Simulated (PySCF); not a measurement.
**SiF3 (trifluorosilyl) at UPBE/STO-3G**

Aim: the energy change on altering one bond length of SiF3 (trifluorosilyl) at UPBE/STO-3G, from 2 runs. The job is set up through a Python script.

The results are computed with PySCF 2.14.0.

20 further runs of the same task are left out: 9 that didn't finish, 11 set aside as unsound or not needed.

### Step 1. The system as given

The species is SiF3 (4 atoms), meant as a doublet with charge 0. SMILES: `F[Si](F)F`. The shape is that of a GFN2-xTB optimisation.

Bond lengths: F1–Si2 1.590 Å, Si2–F3 1.590 Å, Si2–F4 1.590 Å. Angles: F1–Si2–F3 104.5°, F1–Si2–F4 104.3°, F3–Si2–F4 104.5°.

### Step 2. A single-point energy at UPBE/STO-3G

calc.py

```python
from pyscf import gto, dft

mol = gto.M(
    atom='''
F    0.787890  -0.508980   1.119030
Si  -0.325240   0.244050   0.268860
F   -0.962750  -0.889100  -0.646850
F    0.500100   1.154030  -0.741040
''',
    verbose=4,
    basis='sto-3g',
    spin=1,
    max_memory=1860,
)

calc0 = dft.UKS(mol, xc='pbe')
calc0.conv_tol = 1e-10
calc0.grids.level = 5
calc0.kernel()
if not calc0.converged:
    calc0 = calc0.newton().run(calc0.mo_coeff, calc0.mo_occ)

energy = calc0.e_tot
print(f'total energy: {energy:.8f} hartree')
```

Launch:

```bash
$ OMP_NUM_THREADS=1 python calc.py
```

The program printed:

```text
PySCF version 2.14.0

[INPUT] num. atoms = 4
[INPUT] num. electrons = 41
[INPUT] charge = 0
[INPUT] spin (= nelec alpha-beta = 2S) = 1
[INPUT] symmetry False subgroup None
[INPUT] Mole.unit = angstrom
[INPUT] Symbol           X                Y                Z      unit          X                Y                Z       unit  Magmom
[INPUT]  1 F      0.787890000000  -0.508980000000   1.119030000000 AA    1.488896316284  -0.961832802881   2.114660225172 Bohr   0.0
[INPUT]  2 Si    -0.325240000000   0.244050000000   0.268860000000 AA   -0.614614524754   0.461187660700   0.508071765851 Bohr   0.0
[INPUT]  3 F     -0.962750000000  -0.889100000000  -0.646850000000 AA   -1.819333826425  -1.680155497351  -1.222369343675 Bohr   0.0
[INPUT]  4 F      0.500100000000   1.154030000000  -0.741040000000 AA    0.945052034895   2.180800639532  -1.400362647348 Bohr   0.0

nuclear repulsion = 176.933543010771
number of shells = 14
number of NR pGTOs = 72
number of NR cGTOs = 24
basis = sto-3g
ecp = {}

******** <class 'pyscf.dft.uks.UKS'> ********
method = UKS
initial guess = minao
damping factor = 0
level_shift factor = 0
DIIS = <class 'pyscf.scf.diis.CDIIS'>
diis_start_cycle = 1
diis_space = 8
diis_damp = 0
SCF conv_tol = 1e-10
SCF conv_tol_grad = None
SCF max_cycles = 50
direct_scf = True
direct_scf_tol = 1e-13
number electrons alpha = 21  beta = 20
XC library pyscf.dft.libxc version 7.0.0
    S. Lehtola, C. Steigemann, M. J.T. Oliveira, and M. A.L. Marques.,  SoftwareX 7, 1–5 (2018)
XC functionals = pbe
    J. P. Perdew, K. Burke, and M. Ernzerhof.,  Phys. Rev. Lett. 77, 3865 (1996)
    J. P. Perdew, K. Burke, and M. Ernzerhof.,  Phys. Rev. Lett. 78, 1396 (1997)
    J. P. Perdew, K. Burke, and M. Ernzerhof.,  Phys. Rev. Lett. 77, 3865 (1996)
    J. P. Perdew, K. Burke, and M. Ernzerhof.,  Phys. Rev. Lett. 78, 1396 (1997)
radial grids:
    Treutler-Ahlrichs [JCP 102, 346 (1995); DOI:10.1063/1.469408] (M4) radial grids

becke partition: Becke, JCP 88, 2547 (1988); DOI:10.1063/1.454033
pruning grids: <function nwchem_prune>
grids dens level: 5
symmetrized grids: False
atomic radii adjust function: <function treutler_atomic_radii_adjust>
small_rho_cutoff = 0
Set gradient conv threshold to 1e-05
tot grids = 175192
init E= -581.158066454117
[... the frontier-level lines of each cycle are left out ...]


cycle= 1 E= -580.660385864048  delta_E= 0.498  |g|= 0.466  |ddm|= 1.89
cycle= 2 E= -580.434285435651  delta_E= 0.226  |g|= 0.729  |ddm|= 1.94
cycle= 3 E= -580.864505668517  delta_E= -0.43  |g|= 0.00981  |ddm|= 1.17
cycle= 4 E= -580.864586648773  delta_E= -8.1e-05  |g|= 0.00611  |ddm|= 0.0305
cycle= 5 E= -580.864600862171  delta_E= -1.42e-05  |g|= 0.00481  |ddm|= 0.0156
cycle= 6 E= -580.864619917496  delta_E= -1.91e-05  |g|= 0.00041  |ddm|= 0.00905
cycle= 7 E= -580.86462007497  delta_E= -1.57e-07  |g|= 3.4e-05  |ddm|= 0.000881
cycle= 8 E= -580.864620073586  delta_E= 1.38e-09  |g|= 5.46e-05  |ddm|= 0.000151
cycle= 9 E= -580.864620076021  delta_E= -2.44e-09  |g|= 5.97e-06  |ddm|= 0.0001
cycle= 10 E= -580.864620076053  delta_E= -3.22e-11  |g|= 2.29e-07  |ddm|= 1.14e-05
Extra cycle  E= -580.864620076054  delta_E= -7.96e-13  |g|= 3.29e-07  |ddm|= 9.47e-07
converged SCF energy = -580.864620076054  <S^2> = 0.75060805  2S+1 = 2.000608
total energy: -580.86462008 hartree
```

Wall time 12 s (1 thread of Arm Neoverse V1, shared host); peak memory 0.23 GiB.

### Step 3. The distorted shape

calc.py

```python
from pyscf import gto, dft

system = gto.M(
    atom=[
    ('F', (2.791520, -1.864431, 2.649333)),
    ('Si', (-0.325240, 0.244050, 0.268860)),
    ('F', (-0.962750, -0.889100, -0.646850)),
    ('F', (0.500100, 1.154030, -0.741040)),
],
    spin=1,
    verbose=3,
    max_memory=1860,
    basis='sto-3g',
)

myscf = dft.UKS(system, xc='pbe')
myscf.conv_tol = 1e-10
myscf.grids.level = 5
myscf.kernel()
if not myscf.converged:
    myscf = myscf.newton().run(myscf.mo_coeff, myscf.mo_occ)

etot = myscf.e_tot
print('E(%s) = %.9f' % ('PBE', etot))
```

Launch:

```bash
$ OMP_NUM_THREADS=1 python calc.py
```

The program printed:

```text
WARN: HOMO 0.179398789801031 >= LUMO 0.179398691486259

WARN: HOMO -0.0336907514559182 >= LUMO -0.0337133624660674

WARN: HOMO -0.0536145533136924 >= LUMO -0.0539944742520153

WARN: HOMO -0.0553292177755186 >= LUMO -0.0552334584958689

WARN: HOMO -0.056652920115529 >= LUMO -0.0564690776140999

WARN: HOMO -0.057687144505304 >= LUMO -0.0573618496363422

WARN: HOMO -0.0584690304669806 >= LUMO -0.0580955516309941

WARN: HOMO -0.0594798577428082 >= LUMO -0.0589445261477627

WARN: HOMO -0.0593064447393667 >= LUMO -0.0588001956344077

WARN: HOMO -0.057905507379385 >= LUMO -0.0576453371764102

WARN: HOMO -0.0581685387063977 >= LUMO -0.0578681556071707

WARN: HOMO -0.0583127420787492 >= LUMO -0.0579913349095125

WARN: HOMO -0.0580270412335281 >= LUMO -0.0577493483263933

WARN: HOMO -0.0594505809660154 >= LUMO -0.0592558656039601

WARN: HOMO -0.0595519220798703 >= LUMO -0.0587978536363938

WARN: HOMO -0.0591823077601724 >= LUMO -0.0587549256740706

WARN: HOMO -0.0591853979244135 >= LUMO -0.058748890886374

WARN: HOMO -0.0593465642682788 >= LUMO -0.0588830645793231

WARN: HOMO -0.0597519225228733 >= LUMO -0.0592748213901685

WARN: HOMO -0.0595471644459596 >= LUMO -0.0590730592806713

WARN: HOMO -0.0596306176187936 >= LUMO -0.0594254340249006

WARN: HOMO -0.0596358909083878 >= LUMO -0.0594129601161969

WARN: HOMO -0.0595232088341468 >= LUMO -0.0594177271747542

WARN: HOMO -0.0595597995552962 >= LUMO -0.0594465335810532

WARN: HOMO -0.0596017034974221 >= LUMO -0.0594507529792787

WARN: HOMO -0.0596137381891511 >= LUMO -0.0594345037963151

WARN: HOMO -0.05955309858212 >= LUMO -0.059413621446659

SCF not converged.
SCF energy = -580.729476078371 after 50 cycles  <S^2> = 0.7500006  2S+1 = 2.0000006
converged SCF energy = -580.740858103309  <S^2> = 0.7500006  2S+1 = 2.0000006
E(PBE) = -580.740858103
```

It took 57 s on 1 thread of Arm Neoverse V1, shared host; peak memory 0.4 GiB.

### Step 4. Summary of results

Level: UPBE/STO-3G.

| quantity | value |
| --- | --- |
| first shape: total energy | -580.86462 Eh |
| first shape: dipole moment | 0.62 D |
| first shape: HOMO energy (highest over α and β) | -0.93 eV |
| first shape: LUMO energy (lowest over α and β) | 0.18 eV |
| first shape: ⟨S²⟩ | 0.751 |
| distorted shape: total energy | -580.74086 Eh |
| distorted shape: dipole moment | 0.49 D |
| distorted shape: HOMO energy (highest over α and β) | -1.64 eV |
| distorted shape: LUMO energy (lowest over α and β) | -1.60 eV |
| distorted shape: ⟨S²⟩ | 0.750 |
| energy change with the F1–Si2 bond stretched from 1.590 to 4.453 Å | 3.368 eV |

In words: With the F1–Si2 bond stretched from 1.590 to 4.453 Å the energy rises by 3.37 eV (325 kJ/mol). The first shape isn't relaxed at this level, so the change isn't measured from a minimum. The minimal basis adds a large error of its own. Mulliken charges (distorted shape) run from -0.20 on F3 to +0.41 on Si2.
